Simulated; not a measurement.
# DyC4: what a guessed cell relaxes into

Aim: relax a trial structure of DyC4 and see where it ends.

Program: an electronic-structure code. Level of theory: DFT PBE, scalar-relativistic, plane waves, PAW; 4f electrons in the core of a trivalent norm-conserving potential. These are calculated values, not measurements.

## (1) The starting structure

It takes space group I-43m (No. 217, cubic). Conventional cell: a = 5.693 Å, b = 5.693 Å, c = 5.693 Å, α = 90.00°, β = 90.00°, γ = 90.00°. Dy (site symmetry -43m) is surrounded by 4 C at 1.69 Å. C (site symmetry 3m) has 1 Dy at 1.69 Å in its first shell of neighbours.

Coordinates:

```cif
data_structure
_symmetry_space_group_name_H-M 'I-43m'
_symmetry_Int_Tables_number 217
_cell_length_a 5.6930
_cell_length_b 5.6930
_cell_length_c 5.6930
_cell_angle_alpha 90.000
_cell_angle_beta 90.000
_cell_angle_gamma 90.000
_cell_volume 184.52
loop_
_atom_site_label
_atom_site_type_symbol
_atom_site_symmetry_multiplicity
_atom_site_Wyckoff_symbol
_atom_site_fract_x
_atom_site_fract_y
_atom_site_fract_z
_atom_site_occupancy
Dy1 Dy 2 a 0.00000 0.00000 0.00000 1
C1 C 8 c 0.32875 0.67125 0.32875 1
```

The cell is invented: species swapped into a database cell of SiF4 (I-43m, No. 217), with Dy on the Si sites and C on the F sites. Its size is a rough estimate.

## (2) A first look at the guess

input.yaml reads:

```yaml
crystal:
  lattice:
    - [-2.8465234, 2.8465234, 2.8465234]
    - [2.8465234, -2.8465234, 2.8465234]
    - [2.8465234, 2.8465234, -2.8465234]
  atoms:
    - { symbol: Dy, position: [0.0, 0.0, 0.0] }
    - { symbol: C, position: [0.0, 0.65750057, 0.0] }
    - { symbol: C, position: [0.34249943, 0.34249943, 0.34249943] }
    - { symbol: C, position: [0.0, 0.0, 0.65750057] }
    - { symbol: C, position: [0.65750057, 0.0, 0.0] }
basis:
  ecutwfc: 630
kpoints:
  mp_grid: { grid: [4, 4, 4] }
hamiltonian:
  xc: pbe
  pseudopotentials:
    kind: paw
    paw: { Dy: "pseudopotentials/pbe/nc/lanthanide_3plus/Dy.nc.paw" }
scf:
  occupations: { method: gaussian, width: 0.1 }
  lower_state_search: "off"
output:
  forces: true
  stress: true
  eigenvalues: true
```

On the command line:

```bash
$ dft run input.yaml --threads 1 --pin off --max-ram 2560MiB --backend cpu --events-out ev --progress --plain --runs-dir out
```

Standard output, cut to the lines that bear on the results:

```text
[...]
SCF converged after 8 iterations
Free energy (F): -2155.087446 eV
[...]
E sigma→0 (E₀):  -2155.076030 eV
Entropy (-TS):   -0.022831 eV (-4.566 meV/atom)
Fermi energy:    3.513517 eV
[...]
--- Forces (eV/Å), atoms counted from 1 ---
  atom   1  Dy    -0.00000000     0.00000000    -0.00000000
  atom   2  C     -4.19733098     4.19733098    -4.19733098
  atom   3  C      4.19733098     4.19733098     4.19733098
  atom   4  C     -4.19733098    -4.19733098     4.19733098
  atom   5  C      4.19733098    -4.19733098    -4.19733098
[...]
--- Stress (GPa, compression-positive) ---
       27.420750       0.000000       0.000000
        0.000000      27.420750      -0.000000
        0.000000      -0.000000      27.420750
  P = ⅓ Tr σ = 27.4208 GPa (274.208 kbar)
--- Band table (eV; the first three rows and the last of 8) ---
  k-point 0: bands = ["-42.4876", "-20.1678", "-20.1678", "-20.1678", "-6.2113", "-3.9647", "-3.9647", "-3.9647", "1.0144", "1.0144", "2.3602", "2.3602", "2.3602", "2.9169", "2.9169", "2.9169", "5.0862", "5.0862", "5.0862"]
[...]
```

Wall time 2.6 s (1 thread of Arm Neoverse V1, shared host); peak memory 0.3 GiB.

From the probe: pressure 27.4 GPa, largest force 7.27 eV/Å, gap on this mesh none (metal). A guess like this is first relaxed loosely on the coarse mesh.

(Continued in part 2 of 3.)
